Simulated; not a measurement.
# WS2: energies, forces and stress near the listed structure

Aim: see how energy, forces, stress and gap of WS2 answer to random distortions, further strains and shifts, distortions that keep the symmetry. Nothing is relaxed unless a step says so.

The COD entry's cell or inner coordinates are ideal or old and differ from later refinements, so a difference from it is no clean test against experiment.

Program: an electronic-structure code. Level of theory: DFT PBE, scalar-relativistic, plane waves, PAW. These are calculated values, not measurements.

## Step 1: The starting structure

It takes space group P6_3/mmc (No. 194, hexagonal). The conventional cell has a = 3.180 Å, b = 3.180 Å, c = 12.500 Å, α = 90.00°, β = 90.00°, γ = 120.00°. Around W (site symmetry -6m2) lie 6 S at 2.45 Å. S (site symmetry 3m) has 3 W at 2.45 Å as nearest neighbours.

Coordinates:

```xyz
6
Lattice="3.1800 0.0000 0.0000 -1.5900 2.7540 0.0000 0.0000 0.0000 12.5000" Properties=species:S:1:pos:R:3 pbc="T T T"
W     0.0000    1.8360    3.1250
W     1.5900    0.9180    9.3750
S     0.0000    1.8360    7.7500
S     1.5900    0.9180    1.5000
S     0.0000    1.8360   11.0000
S     1.5900    0.9180    4.7500
```

The structure comes from the Crystallography Open Database.

## Step 2: A change within a subgroup

Against the listed cell: strain xx, yy, zz, yz, xz, xy = +0.4, +0.4, -2.6, +0.0, +0.0, +0.0 %; atoms moved by 0.10 Å root mean square, at most 0.14 Å.

input.yaml reads:

```yaml
crystal:
  lattice:
    - [3.193578259, 0.0, 0.0]
    - [-1.5967891295, 2.7657199013, 0.0]
    - [0.0, 0.0, 12.178375]
  atoms:
    - { symbol: W, position: [0.3333333333, 0.6666666667, 0.2474224842] }
    - { symbol: W, position: [0.6666666667, 0.3333333333, 0.7525775158] }
    - { symbol: S, position: [0.3333333333, 0.6666666667, 0.6118283332] }
    - { symbol: S, position: [0.6666666667, 0.3333333333, 0.109110543] }
    - { symbol: S, position: [0.3333333333, 0.6666666667, 0.890889457] }
    - { symbol: S, position: [0.6666666667, 0.3333333333, 0.3881716668] }
basis:
  ecutwfc: 420
kpoints:
  mp_grid: { grid: [12, 12, 4] }
hamiltonian:
  xc: pbe
scf:
  occupations: { method: gaussian, width: 0.02 }
output:
  forces: true
  stress: true
  eigenvalues: true
```

The log of the run, cut to the lines that bear on the results:

```text
Warning: RAYON_NUM_THREADS=1 ignored (pool sized by the plan → 1); use --threads N
[...]
Pseudopotentials: kind: paw
Pseudopotential: W, paw, valence charge 14, recommended cutoff 420 eV (normal), W.paw
Pseudopotential: S, paw, valence charge 6, recommended cutoff 420 eV (normal), S.paw
Functional definition: PBE
[...]
Crystal: 6 atoms, lattice volume = 107.566 Å³
Basis set: ecut = 420 eV, 2105 PW (Γ), exchange–correlation on 48×48×180 points (8 copies of the dense FFT grid, shifted against one another)
Bands: 32, of which v1, the nominal top of the filled ones, is band 26 counted from 1 (25 counted from 0)
Symmetry: 12 space group operations
Space group: P-3m1 (ITA 164), of the structure as read, at distance tolerance 4.8e-5 Å
k-points: 69 of 576
[...]
SCF iter   1: F=—  HF=-24382.033794 eV  |F-HF|=—  |Δ(HF+E_count)|=         —  Δρ=4.85e-3  dr2=9.88e-3  ethr=1.77e-3  ⟨swp⟩=6.1  Hψ=10085  notcnv=0
[...]
SCF iter   6: F=-24382.047042 eV  HF=-24382.047042 eV  |F-HF|=1.71e-8  |Δ(HF+E_count)|=   2.72e-7  Δρ=4.03e-6  dr2=2.27e-8  ethr=1.92e-10  ⟨swp⟩=8.7  Hψ=9096  notcnv=0
[...]
SCF converged after 6 iterations
Free energy (F): -24382.047042 eV
[...]
E sigma→0 (E₀):  -24382.047042 eV
Fermi energy:    11.747014 eV
[...]
--- Forces (eV/Å), atoms counted from 1 ---
  atom   1  W      0.00000000     0.00000000     0.36101067
  atom   2  W     -0.00000000    -0.00000000    -0.36101067
  atom   3  S      0.00000000     0.00000000     2.52921357
  atom   4  S      0.00000000     0.00000000     2.25726208
  atom   5  S     -0.00000000     0.00000000    -2.25726208
  atom   6  S     -0.00000000     0.00000000    -2.52921357
[...]
--- Stress (GPa, compression-positive) ---
       -6.720238       0.000000      -0.000000
        0.000000      -6.720238       0.000000
       -0.000000       0.000000     -17.440825
  P = ⅓ Tr σ = -10.2938 GPa (-102.938 kbar)
--- Band table (eV; the first three rows and the last of 69) ---
[...]
```

Wall time 7.8 s (1 thread of an x86-64 CPU, shared host); peak memory 0.52 GiB.

Sizes of the forces (eV/Å): W1 0.36, W2 0.36, S3 2.53, S4 2.26, S5 2.26, S6 2.53.

## Step 3: A change within a subgroup

Against the listed cell: strain xx, yy, zz, yz, xz, xy = -6.7, -6.7, +2.3, +0.0, +0.0, +0.0 %; atoms moved by 0.10 Å root mean square, at most 0.13 Å.

input.yaml reads:

```yaml
crystal:
  lattice:
    - [2.9674484832, 0.0, 0.0]
    - [-1.4837242416, 2.5698857708, 0.0]
    - [0.0, 0.0, 12.7895]
  atoms:
    - { symbol: W, position: [0.3333333333, 0.6666666667, 0.2591164724] }
    - { symbol: W, position: [0.6666666667, 0.3333333333, 0.7591164724] }
    - { symbol: S, position: [0.3333333333, 0.6666666667, 0.6212441296] }
    - { symbol: S, position: [0.6666666667, 0.3333333333, 0.1212441296] }
    - { symbol: S, position: [0.3333333333, 0.6666666667, 0.869639398] }
    - { symbol: S, position: [0.6666666667, 0.3333333333, 0.369639398] }
basis:
  ecutwfc: 420
kpoints:
  mp_grid: { grid: [12, 12, 4] }
hamiltonian:
  xc: pbe
scf:
  occupations: { method: gaussian, width: 0.02 }
output:
  forces: true
  stress: true
  eigenvalues: true
```

The log of the run, cut to the lines that bear on the results:

```text
Warning: RAYON_NUM_THREADS=1 ignored (pool sized by the plan → 1); use --threads N
[...]
Pseudopotentials: kind: paw
Pseudopotential: W, paw, valence charge 14, recommended cutoff 420 eV (normal), W.paw
Pseudopotential: S, paw, valence charge 6, recommended cutoff 420 eV (normal), S.paw
Functional definition: PBE
[...]
Crystal: 6 atoms, lattice volume = 97.533 Å³
Basis set: ecut = 420 eV, 1843 PW (Γ), exchange–correlation on 40×40×180 points (8 copies of the dense FFT grid, shifted against one another)
Bands: 32, of which v1, the nominal top of the filled ones, is band 26 counted from 1 (25 counted from 0)
Symmetry: 12 space group operations
Space group: P63mc (ITA 186), of the structure as read, at distance tolerance 4.6e-5 Å
k-points: 57 of 576 (time reversal used)
[...]
SCF iter   1: F=—  HF=-24380.266122 eV  |F-HF|=—  |Δ(HF+E_count)|=         —  Δρ=6.97e-3  dr2=2.28e-2  ethr=1.77e-3  ⟨swp⟩=7.5  Hψ=9046  notcnv=0
[...]
SCF iter   8: F=-24380.268863 eV  HF=-24380.268863 eV  |F-HF|=1.80e-8  |Δ(HF+E_count)|=   5.51e-7  Δρ=7.01e-6  dr2=6.16e-8  ethr=1.92e-10  ⟨swp⟩=8.3  Hψ=8927  notcnv=0
[...]
SCF converged after 8 iterations
Free energy (F): -24380.268863 eV
[...]
E sigma→0 (E₀):  -24380.268863 eV
Fermi energy:    13.262197 eV
[...]
--- Forces (eV/Å), atoms counted from 1 ---
  atom   1  W     -0.00000000     0.00000000    -7.24975849
  atom   2  W     -0.00000000    -0.00000000    -7.24975849
  atom   3  S      0.00000000     0.00000000     1.46659871
  atom   4  S      0.00000000    -0.00000000     1.46659871
  atom   5  S      0.00000000     0.00000000     5.78310729
  atom   6  S      0.00000000    -0.00000000     5.78310729
[...]
--- Stress (GPa, compression-positive) ---
       36.562563       0.000000       0.000000
        0.000000      36.562563       0.000000
        0.000000       0.000000      20.485350
  P = ⅓ Tr σ = 31.2035 GPa (312.035 kbar)
--- Band table (eV; the first three rows and the last of 57) ---
[...]
```

It took 11 s on 1 thread of an x86-64 CPU, shared host; peak memory 0.46 GiB.

Sizes of the forces (eV/Å): W1 7.25, W2 7.25, S3 1.47, S4 1.47, S5 5.78, S6 5.78.

## Step 4: A change within the space group

The change: strain xx, yy, zz, yz, xz, xy = -1.3, -1.3, -7.3, +0.0, +0.0, +0.0 %; atoms moved by 0.03 Å root mean square, at most 0.04 Å.

input.yaml reads:

```yaml
crystal:
  lattice:
    - [3.1394546648, 0.0, 0.0]
    - [-1.5697273324, 2.7188474937, 0.0]
    - [0.0, 0.0, 11.590625]
  atoms:
    - { symbol: W, position: [0.3333333333, 0.6666666667, 0.25] }
    - { symbol: W, position: [0.6666666667, 0.3333333333, 0.75] }
    - { symbol: S, position: [0.3333333333, 0.6666666667, 0.6229393877] }
    - { symbol: S, position: [0.6666666667, 0.3333333333, 0.1229393877] }
    - { symbol: S, position: [0.3333333333, 0.6666666667, 0.8770606123] }
    - { symbol: S, position: [0.6666666667, 0.3333333333, 0.3770606123] }
basis:
  ecutwfc: 420
kpoints:
  mp_grid: { grid: [12, 12, 4] }
hamiltonian:
  xc: pbe
scf:
  occupations: { method: gaussian, width: 0.02 }
output:
  forces: true
  stress: true
  eigenvalues: true
```

The log of the run, cut to the lines that bear on the results:

```text
Warning: RAYON_NUM_THREADS=1 ignored (pool sized by the plan → 1); use --threads N
[...]
Pseudopotentials: kind: paw
Pseudopotential: W, paw, valence charge 14, recommended cutoff 420 eV (normal), W.paw
Pseudopotential: S, paw, valence charge 6, recommended cutoff 420 eV (normal), S.paw
Functional definition: PBE
[...]
Crystal: 6 atoms, lattice volume = 98.934 Å³
Basis set: ecut = 420 eV, 1899 PW (Γ), exchange–correlation on 48×48×160 points (8 copies of the dense FFT grid, shifted against one another)
Bands: 32, of which v1, the nominal top of the filled ones, is band 26 counted from 1 (25 counted from 0)
Symmetry: 24 space group operations
Space group: P63/mmc (ITA 194), of the structure as read, at distance tolerance 4.6e-5 Å
k-points: 57 of 576
[...]
SCF iter   1: F=—  HF=-24382.026852 eV  |F-HF|=—  |Δ(HF+E_count)|=         —  Δρ=5.54e-3  dr2=1.45e-2  ethr=1.77e-3  ⟨swp⟩=6.9  Hψ=8915  notcnv=0
[...]
SCF iter   7: F=-24382.033316 eV  HF=-24382.033316 eV  |F-HF|=4.79e-9  |Δ(HF+E_count)|=   1.42e-7  Δρ=1.90e-6  dr2=2.85e-9  ethr=1.92e-10  ⟨swp⟩=9.1  Hψ=7814  notcnv=0
[...]
SCF converged after 7 iterations
Free energy (F): -24382.033316 eV
[...]
E sigma→0 (E₀):  -24382.033316 eV
Fermi energy:    13.704261 eV
[...]
--- Forces (eV/Å), atoms counted from 1 ---
  atom   1  W      0.00000000     0.00000000    -0.00000000
  atom   2  W      0.00000000    -0.00000000     0.00000000
  atom   3  S      0.00000000     0.00000000    -2.39157546
  atom   4  S      0.00000000    -0.00000000    -2.39157546
  atom   5  S     -0.00000000     0.00000000     2.39157546
  atom   6  S     -0.00000000    -0.00000000     2.39157546
[...]
--- Stress (GPa, compression-positive) ---
       15.620825       0.000000      -0.000000
        0.000000      15.620825       0.000000
       -0.000000       0.000000      29.158247
  P = ⅓ Tr σ = 20.1333 GPa (201.333 kbar)
--- Band table (eV; the first three rows and the last of 57) ---
[...]
```

Wall time 6.2 s (1 thread of an x86-64 CPU, shared host); peak memory 0.5 GiB.

## Step 5: A change within a subgroup

Against the listed cell: strain xx, yy, zz, yz, xz, xy = -5.1, -0.8, +2.7, +1.6, +0.9, +3.7 %; atoms moved by 0.15 Å root mean square, at most 0.23 Å.

input.yaml reads:

```yaml
crystal:
  lattice:
    - [3.0181376778, 0.1171193875, 0.0287471969]
    - [-1.4076404741, 2.6723226073, 0.0287258832]
    - [0.113, 0.195625, 12.832125]
  atoms:
    - { symbol: W, position: [0.3742332664, 0.6257667336, 0.25] }
    - { symbol: W, position: [0.6787815276, 0.3212184724, 0.75] }
    - { symbol: S, position: [0.3342372742, 0.657517653, 0.6219950075] }
    - { symbol: S, position: [0.6535810841, 0.3833154993, 0.1255025081] }
    - { symbol: S, position: [0.342482347, 0.6657627258, 0.8780049925] }
    - { symbol: S, position: [0.6166845007, 0.3464189159, 0.3744974919] }
basis:
  ecutwfc: 420
kpoints:
  mp_grid: { grid: [12, 12, 4] }
hamiltonian:
  xc: pbe
scf:
  occupations: { method: gaussian, width: 0.02 }
output:
  forces: true
  stress: true
  eigenvalues: true
  populations: true
```

The log of the run, cut to the lines that bear on the results:

```text
Warning: 1 symmetry operations that the atoms keep within the bar at which the run's group was sought (crystal.symmetry.tolerance 1.0e-5, or twice it) were not taken beside the 1 unitary ones that the detection took (of a slab, those that keep its plane). If the more symmetric cell is [...]
Warning: RAYON_NUM_THREADS=1 ignored (pool sized by the plan → 1); use --threads N
[...]
Pseudopotentials: kind: paw
Pseudopotential: W, paw, valence charge 14, recommended cutoff 420 eV (normal), W.paw
Pseudopotential: S, paw, valence charge 6, recommended cutoff 420 eV (normal), S.paw
Functional definition: PBE
[...]
Crystal: 6 atoms, lattice volume = 105.579 Å³
Basis set: ecut = 420 eV, 2039 PW (Γ), exchange–correlation on 48×48×180 points (8 copies of the dense FFT grid, shifted against one another)
Bands: 32, of which v1, the nominal top of the filled ones, is band 26 counted from 1 (25 counted from 0)
Symmetry: 1 space group operations
Space group: P1 (ITA 1), of the structure as read, at distance tolerance 4.7e-5 Å
[...]
SCF converged after 11 iterations
Free energy (F): -24380.203829 eV
[...]
E sigma→0 (E₀):  -24380.203751 eV
Entropy (-TS):   -0.000155 eV (-0.026 meV/atom)
Fermi energy:    12.143475 eV
[...]
--- Forces (eV/Å), atoms counted from 1 ---
  atom   1  W     -8.64507502     4.99117500     0.00036019
  atom   2  W     -0.20614454     0.11901808     0.00006224
  atom   3  S      0.39962958     0.46896229     0.69092973
  atom   4  S      4.35114414    -2.46151922    -3.43859321
  atom   5  S     -0.20652410    -0.58045388    -0.69087457
  atom   6  S      4.30696918    -2.53718475     3.43821933
[...]
--- Stress (GPa, compression-positive) ---
       23.166067     -12.913338      -1.766315
      -12.913338       8.256695      -3.056196
       -1.766315      -3.056196      15.253624
  P = ⅓ Tr σ = 15.5588 GPa (155.588 kbar)
--- Band table (eV; the first three rows and the last of 292) ---
[...]
--- Löwdin populations: 6 sites ---
  site symbol       q [e]
     0      W     13.6559
     1      W     13.5572
     2      S      6.1039
     3      S      6.0422
     4      S      6.1040
     5      S      6.0422
  spilling = 0.009510 (of n_electrons = 52.000000)
```

Run time: 82 s. Hardware: 1 thread of an x86-64 CPU, shared host; peak memory 0.94 GiB.

Site by site:

| atom | Löwdin electrons |
| --- | --- |
| W1 | 13.66 |
| W2 | 13.56 |
| S3 | 6.10 |
| S4 | 6.04 |
| S5 | 6.10 |
| S6 | 6.04 |

The Löwdin counts miss 0.49 of the 52 electrons, which the atomic orbitals do not span, so they are no charges.

[end of part 1 of 2]
